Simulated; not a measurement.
# Ca4IrO6 (R-3c): seeking the equilibrium cell

Where does the pressure of Ca4IrO6 (R-3c) vanish?

Computed with an electronic-structure code (DFT r²SCAN, scalar-relativistic, plane waves, PAW, unless a step's input says otherwise).

## Step 1: The system as given

Symmetry: R-3c, No. 167, trigonal system. The conventional cell has a = 9.303 Å, b = 9.303 Å, c = 11.086 Å, α = 90.00°, β = 90.00°, γ = 120.00°. Ca (site symmetry 2) is surrounded by 8 O at 2.37 to 2.70 Å. Ca (site symmetry 32) is surrounded by 6 O at 2.26 Å. Ir (site symmetry -3) is surrounded by 6 O at 2.02 Å. O (site symmetry 1) has 1 Ir at 2.02 Å and 5 Ca at 2.26 to 2.70 Å as nearest neighbours.

Coordinates:

```xyz
22
Lattice="4.6515 2.6855 3.6955 -4.6515 2.6855 3.6955 0.0000 -5.3711 3.6955" Properties=species:S:1:pos:R:3 pbc="T T T"
Ca    1.2832    2.6855    6.4671
Ca   -2.9673   -0.2315    6.4671
Ca    1.6842   -2.4540    6.4671
Ca   -1.2832   -2.6855    4.6193
Ca    2.9673    0.2315    4.6193
Ca   -1.6842    2.4540    4.6193
Ca    0.0000    0.0000    2.7716
Ca    0.0000    0.0000    8.3148
Ir    0.0000    0.0000    0.0000
Ir    0.0000    0.0000    5.5432
O     3.0416    2.9152    4.8939
O    -4.0454    1.1765    4.8939
O     1.0038   -4.0917    4.8939
O     1.0038   -1.2794    4.3448
O    -1.6099   -0.2296    4.3448
O     0.6061    1.5090    4.3448
O    -3.0416   -2.9152    6.1925
O     4.0454   -1.1765    6.1925
O    -1.0038    4.0917    6.1925
O    -1.0038    1.2794    6.7416
O     1.6099    0.2296    6.7416
O    -0.6061   -1.5090    6.7416
```

Starting moments: Ir 1.00 μB.

## Step 2: First run, at the start cell

The input, input.yaml:

```yaml
crystal:
  lattice:
    - [4.6515, 2.6855447771, 3.6954666667]
    - [-4.6515, 2.6855447771, 3.6954666667]
    - [0.0, -5.3710895543, 3.6954666667]
  atoms:
    - { symbol: Ca, position: [0.88793, 0.61207, 0.25] }
    - { symbol: Ca, position: [0.25, 0.88793, 0.61207] }
    - { symbol: Ca, position: [0.61207, 0.25, 0.88793] }
    - { symbol: Ca, position: [0.11207, 0.38793, 0.75] }
    - { symbol: Ca, position: [0.75, 0.11207, 0.38793] }
    - { symbol: Ca, position: [0.38793, 0.75, 0.11207] }
    - { symbol: Ca, position: [0.25, 0.25, 0.25] }
    - { symbol: Ca, position: [0.75, 0.75, 0.75] }
    - { symbol: Ir, position: [0.0, 0.0, 0.0], spin: 1.0 }
    - { symbol: Ir, position: [0.5, 0.5, 0.5], spin: 1.0 }
    - { symbol: O, position: [0.9493, 0.2954, 0.0796] }
    - { symbol: O, position: [0.0796, 0.9493, 0.2954] }
    - { symbol: O, position: [0.2954, 0.0796, 0.9493] }
    - { symbol: O, position: [0.4204, 0.2046, 0.5507] }
    - { symbol: O, position: [0.2046, 0.5507, 0.4204] }
    - { symbol: O, position: [0.5507, 0.4204, 0.2046] }
    - { symbol: O, position: [0.0507, 0.7046, 0.9204] }
    - { symbol: O, position: [0.9204, 0.0507, 0.7046] }
    - { symbol: O, position: [0.7046, 0.9204, 0.0507] }
    - { symbol: O, position: [0.5796, 0.7954, 0.4493] }
    - { symbol: O, position: [0.7954, 0.4493, 0.5796] }
    - { symbol: O, position: [0.4493, 0.5796, 0.7954] }
basis:
  ecutwfc: 420
  ecutrho_ratio: 4
kpoints:
  mp_grid: { grid: [4, 4, 4] }
hamiltonian:
  xc: pbe
scf:
  occupations: { method: gaussian, width: 0.05 }
output:
  forces: true
  stress: true
  eigenvalues: true
  populations: true
magnetization:
  spin_polarized: true
relax:
  f_tol: 0.03
  max_steps: 60
  cell: { stress_tol: 0.3 }
```

Command:

```console
> dft run input.yaml --threads 8 --pin off --max-ram 22528MiB --backend cpu --events-out ev --progress --plain --runs-dir out
```

Output:

```text
Warning: RAYON_NUM_THREADS=8 ignored (pool sized by the plan → 8); use --threads N
Engine: dft, x86_64-unknown-linux-gnu
Pseudopotentials: kind: paw
Pseudopotential: Ca, paw, valence charge 10, recommended cutoff 420 eV (normal), Ca.paw
Pseudopotential: Ir, paw, valence charge 17, recommended cutoff 420 eV (normal), Ir.paw
Pseudopotential: O, paw, valence charge 6, recommended cutoff 420 eV (normal), O.paw
Functional definition: PBE
  parameter kappa = 0.804
  parameter beta = 0.06672455060314922
  exchange = pbe_x(kappa = kappa, mu = beta*pi^2/3)
  correlation = pbe_c(beta = beta)
Crystal: 22 atoms, lattice volume = 276.978 Å³
Basis set: ecut = 420 eV, 5383 PW (Γ), exchange–correlation on 90×90×90 points (8 copies of the dense FFT grid, shifted against one another)
Bands: 116, of which v1, the nominal top of the filled ones, is band 93 counted from 1 (92 counted from 0)
Symmetry: 12 space group operations
Space group: R-3c (ITA 167), of the structure as read, at distance tolerance 6.5e-5 Å
Magnetic group: BNS 167.103 (UNI 1333), of the structure as read, at distance tolerance 6.5e-5 Å
k-points: 13 of 64
Non-local potential: Ca, projectors of the file, l = 0: 3, l = 1: 2, l = 2: 2
Non-local potential: Ir, projectors of the file, l = 0: 3, l = 1: 2, l = 2: 2, l = 3: 1
Non-local potential: O, projectors of the file, l = 0: 2, l = 1: 2, l = 2: 1
PAW form: soft (Blöchl's): semilocal exchange-correlation on the pseudo side does not see the compensation charge
PAW one-centre angular grid: Ca, 110 points (default); XC on 64 Gauss nodes
PAW one-centre angular grid: Ir, 590 points (default); XC on 64 Gauss nodes
PAW one-centre angular grid: O, 110 points (default); XC on 64 Gauss nodes
Initial density: superposition of atomic densities (chi_scale 0.1, normalization cell, long waves kept (reshape's long-wave potential 0.03 eV rms))
Starting moments: Σ|m| = 2 μB on 2 of 22 sites
Initial wavefunctions: pseudopotential atomic-orbital guess
Functional: x = pbe(κ = 0.804, μ = 0.2195149727645171), c = pbe(β = 0.06672455060314922)
SCF iter   1: F=—  HF=-45249.027124 eV  |F-HF|=—  |Δ(HF+E_count)|=         —  Δρ=5.81e-2 (↑5.81e-2 ↓5.57e-2)  dr2=6.37e1  dr2_m=1.29e-1  M=2.000 μB ∫|m|=2.194 μB  β_m=0.30  ethr=3.10e-3  ⟨swp⟩=10.2  Hψ=15317  notcnv=0  defer=20
Mixer restart at iter 1: flushing history
preconditioner: auto → Kerker (q_TF=auto, 2.553 Å⁻¹)  [metal: Δε(μ)=0.006 eV  Ē_g=15.098 eV  σ=0.050 eV  W_gap=0.07  n_scr=80 (ndim 8)  ℏωp=27.7 eV  f_vac=0.000  D(μ)=7.65/eV (n_scr^D=56)]
spin=Collinear: Kerker preconditioning applied to the charge; magnetization (m = ρ↑ − ρ↓) channel mixes plain (no charge-response kernel on spin).
SCF iter   2: F=—  HF=-45242.044546 eV  |F-HF|=—  |Δ(HF+E_count)|=    6.98e0  Δρ=3.57e-2 (↑3.57e-2 ↓3.29e-2)  dr2=2.41e1  dr2_m=7.61e-2  M=2.000 μB ∫|m|=2.144 μB  β_m=0.50  ethr=3.10e-3  ⟨swp⟩=3.5  Hψ=5276  notcnv=0  defer=458
SCF iter   3: F=—  HF=-45236.203419 eV  |F-HF|=—  |Δ(HF+E_count)|=    5.84e0  Δρ=1.25e-2 (↑1.25e-2 ↓1.19e-2)  dr2=2.29e0  dr2_m=1.21e-2  M=2.000 μB ∫|m|=2.102 μB  β_m=0.61  ethr=3.10e-3  ⟨swp⟩=9.3  Hψ=11346  notcnv=0  defer=438
SCF iter   4: F=—  HF=-45236.247299 eV  |F-HF|=—  |Δ(HF+E_count)|=   4.39e-2  Δρ=5.76e-3 (↑5.37e-3 ↓5.76e-3)  dr2=2.82e-1  dr2_m=7.90e-3  M=2.000 μB ∫|m|=2.095 μB  β_m=0.77  ethr=1.23e-3  ⟨swp⟩=6.2  Hψ=6634  notcnv=0  defer=437
SCF iter   5: F=—  HF=-45236.418362 eV  |F-HF|=—  |Δ(HF+E_count)|=         —  Δρ=2.14e-3 (↑1.58e-3 ↓2.14e-3)  dr2=5.26e-2  dr2_m=1.52e-3  M=1.992 μB ∫|m|=2.074 μB  β_m=0.77  ethr=1.52e-4  ⟨swp⟩=3.6  Hψ=6270  notcnv=0  defer=437
Mixer restart at iter 5: flushing history
SCF iter   6: F=—  HF=-45236.421392 eV  |F-HF|=—  |Δ(HF+E_count)|=   3.03e-3  Δρ=9.75e-4 (↑7.92e-4 ↓9.75e-4)  dr2=1.43e-2  dr2_m=2.45e-4  M=1.993 μB ∫|m|=2.075 μB  β_m=0.89  ethr=2.83e-5  ⟨swp⟩=3.2  Hψ=3956  notcnv=0  defer=436
SCF iter   7: F=—  HF=-45236.424240 eV  |F-HF|=—  |Δ(HF+E_count)|=   2.85e-3  Δρ=4.41e-4 (↑3.70e-4 ↓4.41e-4)  dr2=2.36e-3  dr2_m=1.99e-5  M=1.994 μB ∫|m|=2.079 μB  β_m=0.94  ethr=7.68e-6  ⟨swp⟩=2.1  Hψ=4364  notcnv=0  defer=433
SCF iter   8: F=—  HF=-45236.425074 eV  |F-HF|=—  |Δ(HF+E_count)|=   8.34e-4  Δρ=3.09e-4 (↑3.09e-4 ↓2.84e-4)  dr2=7.49e-4  dr2_m=1.29e-6  M=1.994 μB ∫|m|=2.079 μB  β_m=0.89  ethr=1.27e-6  ⟨swp⟩=2.0  Hψ=4435  notcnv=0  defer=433
SCF iter   9: F=—  HF=-45236.425156 eV  |F-HF|=—  |Δ(HF+E_count)|=   8.21e-5  Δρ=7.66e-5 (↑7.05e-5 ↓7.66e-5)  dr2=8.97e-5  dr2_m=1.46e-7  M=1.994 μB ∫|m|=2.079 μB  β_m=0.94  ethr=4.03e-7  ⟨swp⟩=2.0  Hψ=4328  notcnv=0  defer=433
SCF iter  10: F=—  HF=-45236.425217 eV  |F-HF|=—  |Δ(HF+E_count)|=   6.17e-5  Δρ=2.50e-5 (↑2.23e-5 ↓2.50e-5)  dr2=9.73e-6  dr2_m=8.84e-8  M=1.994 μB ∫|m|=2.079 μB  β_m=0.97  ethr=4.82e-8  ⟨swp⟩=2.0  Hψ=4501  notcnv=0  defer=433
SCF iter  11: F=—  HF=-45236.425221 eV  |F-HF|=—  |Δ(HF+E_count)|=   3.59e-6  Δρ=7.75e-6 (↑6.84e-6 ↓7.75e-6)  dr2=1.09e-6  dr2_m=9.76e-9  M=1.994 μB ∫|m|=2.079 μB  β_m=0.99  ethr=5.23e-9  ⟨swp⟩=2.0  Hψ=4087  notcnv=0  defer=433
SCF iter  12: F=—  HF=-45236.425221 eV  |F-HF|=—  |Δ(HF+E_count)|=   1.62e-7  Δρ=1.56e-6 (↑1.56e-6 ↓1.49e-6)  dr2=7.15e-8  dr2_m=1.96e-10  M=1.994 μB ∫|m|=2.079 μB  β_m=0.99  ethr=5.84e-10  ⟨swp⟩=2.3  Hψ=4638  notcnv=0  defer=433
iter 13 did not close the SCF: its close was put off until two iterations running show no level that it waits for move by more than its bar (scf_convergence_deferred on its scf_iter line)
SCF iter  13: F=-45236.425221 eV  HF=-45236.425221 eV  |F-HF|=1.33e-9  |Δ(HF+E_count)|=   5.77e-9  Δρ=5.72e-7 (↑5.72e-7 ↓5.35e-7)  dr2=6.06e-9  dr2_m=2.70e-11  M=1.994 μB ∫|m|=2.079 μB  β_m=1.00  ethr=3.85e-11  ⟨swp⟩=14.1  Hψ=16792  notcnv=0
iter 14 did not close the SCF: its close was put off until two iterations running show no level that it waits for move by more than its bar (scf_convergence_deferred on its scf_iter line)
SCF iter  14: F=-45236.425221 eV  HF=-45236.425221 eV  |F-HF|=1.31e-10  |Δ(HF+E_count)|=  5.17e-10  Δρ=1.66e-7 (↑1.57e-7 ↓1.66e-7)  dr2=3.77e-10  dr2_m=4.22e-12  M=1.994 μB ∫|m|=2.079 μB  β_m=1.00  ethr=3.26e-12  ⟨swp⟩=1.0  Hψ=7179  notcnv=0
SCF iter  15: F=-45236.425221 eV  HF=-45236.425221 eV  |F-HF|=2.91e-11  |Δ(HF+E_count)|=  1.46e-11  Δρ=5.58e-8 (↑4.93e-8 ↓5.58e-8)  dr2=3.26e-11  dr2_m=1.06e-12  M=1.994 μB ∫|m|=2.079 μB  ethr=1.00e-12  ⟨swp⟩=1.0  Hψ=6137  notcnv=0
SCF 1 converged in 15 iterations: F = -45236.425221 eV  dr2 = 3.26e-11
relax step   1: F+E_penalty+E_count = -45236.42522111 eV  Δ(F+E_penalty+E_count) = +0.000e0 eV  max|allowed force component| = 5.727e-1 eV/Å  Δτ_max = 0.0000 Å  P = +5.427 GPa  Ω = 276.978 Å³  (15 SCF iters, accepted)
[... 22 lines left out ...]
relax step   2: F+E_penalty+E_count = -45236.68246047 eV  Δ(F+E_penalty+E_count) = -2.572e-1 eV  max|allowed force component| = 1.339e-1 eV/Å  Δτ_max = 0.0435 Å  P = -0.308 GPa  Ω = 287.638 Å³  energy of the carried Pulay correction = -3.402e-2 eV  (11 SCF iters, dr2 threshold 2.20e-6 eV, accepted)
[... 18 lines left out ...]
relax step   3: F+E_penalty+E_count = -45236.71365380 eV  Δ(F+E_penalty+E_count) = -3.119e-2 eV  max|allowed force component| = 5.765e-2 eV/Å  Δτ_max = 0.0192 Å  P = -0.200 GPa  Ω = 286.419 Å³  energy of the carried Pulay correction = -3.019e-2 eV  (10 SCF iters, dr2 threshold 2.20e-6 eV, accepted)
[... 13 lines left out ...]
relax step   4: F+E_penalty+E_count = -45236.71934874 eV  Δ(F+E_penalty+E_count) = -5.695e-3 eV  max|allowed force component| = 3.563e-2 eV/Å  Δτ_max = 0.0097 Å  P = -0.056 GPa  Ω = 286.226 Å³  energy of the carried Pulay correction = -2.959e-2 eV  (8 SCF iters, dr2 threshold 2.08e-7 eV, accepted)
[... 12 lines left out ...]
relax step   5: F+E_penalty+E_count = -45236.72091701 eV  Δ(F+E_penalty+E_count) = -1.568e-3 eV  max|allowed force component| = 5.738e-3 eV/Å  Δτ_max = 0.0106 Å  P = -0.016 GPa  Ω = 286.453 Å³  energy of the carried Pulay correction = -3.030e-2 eV  (7 SCF iters, dr2 threshold 7.94e-8 eV, accepted)
[... 12 lines left out ...]
relax step   6: F+E_penalty+E_count = -45236.75724403 eV  Δ(F+E_penalty+E_count) = -3.633e-2 eV  max|allowed force component| = 5.769e-3 eV/Å  Δτ_max = 0.0000 Å  P = +0.201 GPa  Ω = 286.453 Å³  stress off target by 2.18e-1 GPa  SCF on the basis re-selected at this cell (its energy is not comparable with the rows above)  (7 SCF iters)
basis re-selected at this cell: Δ(F+E_penalty+E_count) = -3.633e-2 eV, ΔP = +0.216 GPa vs the last step (what re-selecting the basis moved, of the pressure what is left beyond the Pulay correction that the steps carried, after the strain that the cell walked since its last selection, with what the two solves' SCF thresholds leave and, on support functions, any second-order correction that the steps lacked; it is no measure of the basis error at this ecutwfc). This SCF's stress stands 2.18e-1 GPa from its target on what of the cell is left free (relax.cell.stress_tol is 3.00e-1 GPa) and its largest allowed force component is 5.77e-3 eV/Å (relax.f_tol is 3.00e-2 eV/Å): within both
SCF converged after 7 iterations
Magnetization: 1.9998 μB (93.9999 up, 92.0001 down)
Absolute magnetization: 2.0938 μB (∫|ρ↑−ρ↓|, with the PAW one-centre terms)
Spin contamination: 0.0032 ħ² per cell (⟨S²⟩ above its minimum at these occupations)
Per-site moments (μB) at R_I (Å): [(-0.0011081290743326965, 0.9903622122420324), (-0.0011081290743324998, 0.9903622122420319), (-0.0011081290743325536, 0.9903622122420324), (-0.001108129074332421, 0.9903622122420324), (-0.0011081290743324957, 0.9903622122420318), (-0.001108129074332364, 0.9903622122420318), (0.0012637109286618964, 0.9650338708214923), (0.001263710928662005, 0.965033870821492), (0.43674860604629145, 0.8413376971274791), (0.4367486060462912, 0.8413376971274794), (0.05972251671638126, 0.8413376971274793), (0.05972251671638133, 0.8413376971274799), (0.05972251671638136, 0.8413376971274796), (0.059722516716381215, 0.8413376971274796), (0.05972251671638117, 0.8413376971274794), (0.059722516716381395, 0.8413376971274794), (0.05972251671638144, 0.8413376971274791), (0.05972251671638133, 0.8413376971274794), (0.05972251671638133, 0.8413376971274804), (0.05972251671638127, 0.8413376971274796), (0.05972251671638125, 0.8413376971274796), (0.059722516716381194, 0.8413376971274794)]
Free energy (F): -45236.757244 eV
Harris-Foulkes:  -45236.757244 eV  (|F-HF|=3.63e-9)
Internal energy: -45236.747703 eV  (E = F + TS)
E sigma→0 (E₀):  -45236.752473 eV
Entropy (-TS):   -0.009541 eV (-0.434 meV/atom)
Fermi energy:    10.473738 eV
--- Per-component energies (eV) ---
  E_band       = -1338.668135
  E_kinetic    = 5586.095973
  E_local      = -12974.750838  (includes V_loc(G=0)·N_el)
  E_nonlocal   = 1229.327276
  E_hartree    = 4670.856296
  E_xc         = -2532.323799
  E_vxc        = -3116.992579  (∫ρ·V_xc dr)
  E_paw        = -27207.400608  (= ΣΔE_a)
  E_vpaw       = -1404.093449  (= ΣTr[D̂ρ^β])
  E_aug_tail   = 0.029476  (compensation charges beyond the density's cutoff)
  E_ewald      = -14008.581479
  E_smearing   = -0.009541  (= −TS)
  E_closure    = -0.000000  (closes the sum)
  Σ components = -45236.757244   (vs F -45236.757244, Δ=0.00e0)
--- Forces (eV/Å), atoms counted from 1 ---
  atom   1  Ca     0.00576908     0.00000000     0.00000000
  atom   2  Ca    -0.00288454     0.00499617     0.00000000
  atom   3  Ca    -0.00288454    -0.00499617    -0.00000000
  atom   4  Ca    -0.00576908     0.00000000     0.00000000
  atom   5  Ca     0.00288454    -0.00499617    -0.00000000
  atom   6  Ca     0.00288454     0.00499617     0.00000000
  atom   7  Ca     0.00000000    -0.00000000     0.00000000
  atom   8  Ca     0.00000000    -0.00000000     0.00000000
  atom   9  Ir    -0.00000000     0.00000000     0.00000000
  atom  10  Ir    -0.00000000     0.00000000    -0.00000000
  atom  11  O     -0.00310818     0.00209370     0.00246684
  atom  12  O     -0.00025911    -0.00373861     0.00246684
  atom  13  O      0.00336729     0.00164491     0.00246684
  atom  14  O      0.00336729    -0.00164491    -0.00246684
  atom  15  O     -0.00310818    -0.00209370    -0.00246684
  atom  16  O     -0.00025911     0.00373861    -0.00246684
  atom  17  O      0.00310818    -0.00209370    -0.00246684
  atom  18  O      0.00025911     0.00373861    -0.00246684
  atom  19  O     -0.00336729    -0.00164491    -0.00246684
  atom  20  O     -0.00336729     0.00164491     0.00246684
  atom  21  O      0.00310818     0.00209370     0.00246684
  atom  22  O      0.00025911    -0.00373861     0.00246684
  max |Σ_I F_I| component: 9.11e-18 eV/Å
--- Stress (GPa, compression-positive) ---
        0.192061       0.000000      -0.000000
       -0.000000       0.192061      -0.000000
       -0.000000      -0.000000       0.217536
  P = ⅓ Tr σ = 0.2006 GPa (2.006 kbar)
--- Band table (eV; the first three rows and the last of 26) ---
  k-point 0 ↑: bands = ["-82.5188", "-82.5188", "-39.5068", "-39.5068", "-39.5068", "-39.5068", "-39.3125", "-39.3120", "-29.1679", "-29.1403", "-29.1403", "-29.1295", "-29.1295", "-29.1204", "-28.5393", "-28.5375", "-10.7599", "-10.6492", "-10.6492", "-10.4905", "-10.4905", "-10.3975", "-10.3975", "-10.3626", "-10.3188", "-10.3028", "-10.3028", "-10.1937", "-10.1937", "-10.1924", "-10.1666", "-10.1173", "-10.1173", "-10.0547", "-9.8860", "-9.8642", "-9.7646", "-9.7646", "-9.7552", "-9.7552", "-8.0020", "-7.1256", "-7.1256", "-6.9923", "-6.8420", "-6.8359", "-6.8359", "-6.8104", "-6.8104", "-6.5999", "-6.5999", "-6.4120", "4.2776", "4.4465", "4.4465", "4.6151", "4.6151", "4.8377", "4.8808", "4.9420", "4.9420", "5.1669", "5.1669", "5.8339", "5.8460", "5.9982", "5.9982", "6.8351", "6.8351", "7.1881", "7.1982", "7.1982", "7.2424", "7.6223", "7.6223", "7.6494", "7.7376", "7.8342", "7.8342", "7.9964", "7.9964", "8.1365", "8.1514", "8.1514", "8.1693", "8.4431", "8.4431", "8.5375", "9.6520", "9.6520", "9.7022", "10.0934", "10.0934", "10.3856", "13.1721", "13.1721", "13.3617", "13.3617", "13.4747", "13.7152", "14.3167", "14.3167", "15.3034", "15.3034", "15.5348", "15.6552", "15.6593", "15.6593", "15.7767", "15.7767", "15.8753", "16.0292", "16.0292", "16.3545", "16.3712", "16.3712"]
[... 3 lines left out ...]
--- Relaxed structure (5 steps of the walk, 5 accepted, 1 SCFs on fresh bases) ---
  F+E_penalty+E_count = -45236.75724403 eV   max|allowed force component| = 5.769e-3 eV/Å   (the final SCF, on the basis selected at the relaxed cell)
  cell:  # Å, volume = 286.4530 Å³
    - [4.7034521051282, 2.7155393389994202, 3.7379136927290677]
    - [-4.7034521051282, 2.7155393389994202, 3.7379136927290677]
    - [-7.154983050850233e-35, -5.431078678049414, 3.7379136926923255]
  atoms:
    - { symbol: Ca, position: [0.8898846599740639, 0.6101153400259365, 0.25000000000000006] }
    - { symbol: Ca, position: [0.24999999999999983, 0.8898846599740635, 0.6101153400259363] }
    - { symbol: Ca, position: [0.6101153400259364, 0.25, 0.8898846599740637] }
    - { symbol: Ca, position: [0.11011534002593637, 0.38988465997406363, 0.75] }
    - { symbol: Ca, position: [0.7500000000000002, 0.11011534002593643, 0.3898846599740638] }
    - { symbol: Ca, position: [0.38988465997406363, 0.75, 0.11011534002593631] }
    - { symbol: Ca, position: [0.25, 0.25, 0.25] }
    - { symbol: Ca, position: [0.75, 0.75, 0.7500000000000001] }
    - { symbol: Ir, position: [-1.7405619997389848e-20, 8.430488253713183e-20, 3.711979289565558e-20] }
    - { symbol: Ir, position: [0.5, 0.5, 0.5] }
    - { symbol: O, position: [0.9450566847578832, 0.296038077055243, 0.07124880751104001] }
    - { symbol: O, position: [0.07124880751104001, 0.9450566847578832, 0.2960380770552431] }
    - { symbol: O, position: [0.29603807705524315, 0.07124880751104007, 0.9450566847578832] }
    - { symbol: O, position: [0.42875119248895993, 0.20396192294475685, 0.5549433152421167] }
    - { symbol: O, position: [0.20396192294475696, 0.5549433152421167, 0.42875119248896] }
    - { symbol: O, position: [0.5549433152421167, 0.42875119248896004, 0.20396192294475693] }
    - { symbol: O, position: [0.05494331524211682, 0.703961922944757, 0.9287511924889602] }
    - { symbol: O, position: [0.92875119248896, 0.05494331524211682, 0.7039619229447569] }
    - { symbol: O, position: [0.7039619229447567, 0.9287511924889599, 0.05494331524211682] }
    - { symbol: O, position: [0.5712488075110401, 0.7960380770552431, 0.4450566847578833] }
    - { symbol: O, position: [0.7960380770552431, 0.4450566847578832, 0.57124880751104] }
    - { symbol: O, position: [0.4450566847578832, 0.57124880751104, 0.7960380770552431] }
--- Löwdin populations: 22 sites ---
  site symbol       q [e]    m [muB]
     0     Ca      8.3323     0.0010
     1     Ca      8.3323     0.0010
     2     Ca      8.3323     0.0010
     3     Ca      8.3323     0.0010
     4     Ca      8.3323     0.0010
     5     Ca      8.3323     0.0010
     6     Ca      8.3435    -0.0014
     7     Ca      8.3435    -0.0014
     8     Ir     15.7535     0.5748
     9     Ir     15.7535     0.5748
    10      O      7.0944     0.0717
    11      O      7.0944     0.0717
    12      O      7.0944     0.0717
    13      O      7.0944     0.0717
    14      O      7.0944     0.0717
    15      O      7.0944     0.0717
    16      O      7.0944     0.0717
    17      O      7.0944     0.0717
    18      O      7.0944     0.0717
    19      O      7.0944     0.0717
    20      O      7.0944     0.0717
    21      O      7.0944     0.0717
  spilling = 0.014405 (of n_electrons = 186.000000)
```

It took 24 s on 8 threads of AMD EPYC 9R45 (Zen 5), shared host; peak memory 2 GiB.

How the relaxation went:

```tsv
step	energy from step 1 (meV/atom)	largest force component (eV/Å)	pressure (GPa)	volume (Å³/atom)
1	0.0	0.573	5.43	12.590
2	-11.7	0.134	-0.31	13.074
3	-13.1	0.058	-0.20	13.019
4	-13.4	0.036	-0.06	13.010
5	-13.4	0.006	-0.02	13.021
6	-15.1	0.006	0.20	13.021
```

Step 1 is the start. Step 6 repeats the geometry before it on a plane-wave basis chosen anew for the final cell, which shifts the energy by -1.7 meV/atom. The run keeps the 12 symmetry operations that it found, so it can't reach a distortion that breaks them.

Read off: volume 13.021 Å³/atom, pressure 0.20 GPa, metallic, moments in the atoms' spheres Ir 0.44; O 0.06 μB.

(Continued in part 2 of 3.)
